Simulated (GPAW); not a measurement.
Crystal: GaGe3.

```
CELL_PARAMETERS angstrom
4.27847 0.00000 0.00000
0.00000 4.27847 0.00000
0.00000 0.00000 4.27847
ATOMIC_POSITIONS crystal
Ge 0.50000 0.50000 0.00000
Ge 0.50000 0.00000 0.50000
Ge 0.00000 0.50000 0.50000
Ga 0.00000 0.00000 0.00000
```

The cell comes from a database or a generator and needn't be the stable form of this composition.

| Item | Value |
| --- | --- |
| Program | GPAW 26.7.0 |
| Task | relaxation of cell and atoms |
| Functional | PBEsol |
| Potentials or basis | PAW data sets generated in the run's folder for this functional |
| Cutoff | 600 eV |
| Basis | pw |
| k mesh | 6 × 6 × 6 |
| Occupations | fermi-dirac, width 0.05 eV |
| Spin | no spin polarisation |

At the start: pressure -3.7 GPa; volume 19.58 Å³/atom.

**Question.** How do energy, volume and symmetry change on relaxing?

**Answer.** Over 4 steps the energy falls by 14.1 meV/atom and the volume is 18.40 Å³/atom (-6.0 %); space group Pm-3m (No. 221, to 0.05 Å).

The path:
| step | energy change (eV) | largest force (eV/Å) | pressure (GPa) | volume (Å³) |
| --- | --- | --- | --- | --- |
| 1 | 0.0000 | 0.0000 | -3.70 | 78.32 |
| 2 | -0.0083 | 0.0000 | -3.45 | 77.94 |
| 3 | -0.0557 | 0.0000 | 0.33 | 73.24 |
| 4 | -0.0562 | 0.0000 | -0.02 | 73.61 |

Final structure:
```xyz
4
Lattice="4.1910 0.0000 0.0000 0.0000 4.1910 0.0000 0.0000 0.0000 4.1910" Properties=species:S:1:pos:R:3 pbc="T T T"
Ge    2.0955    2.0955    0.0000
Ge    2.0955    0.0000    2.0955
Ge    0.0000    2.0955    2.0955
Ga    0.0000    0.0000    0.0000
```

Caveat: the real-space grid changes only in steps as the cell moves.

Timing: the PBEsol cell relaxation behind this (4 atoms in its input) needed 60 s of wall time on one thread of Arm Neoverse V1. The host was shared, so the time is rough.
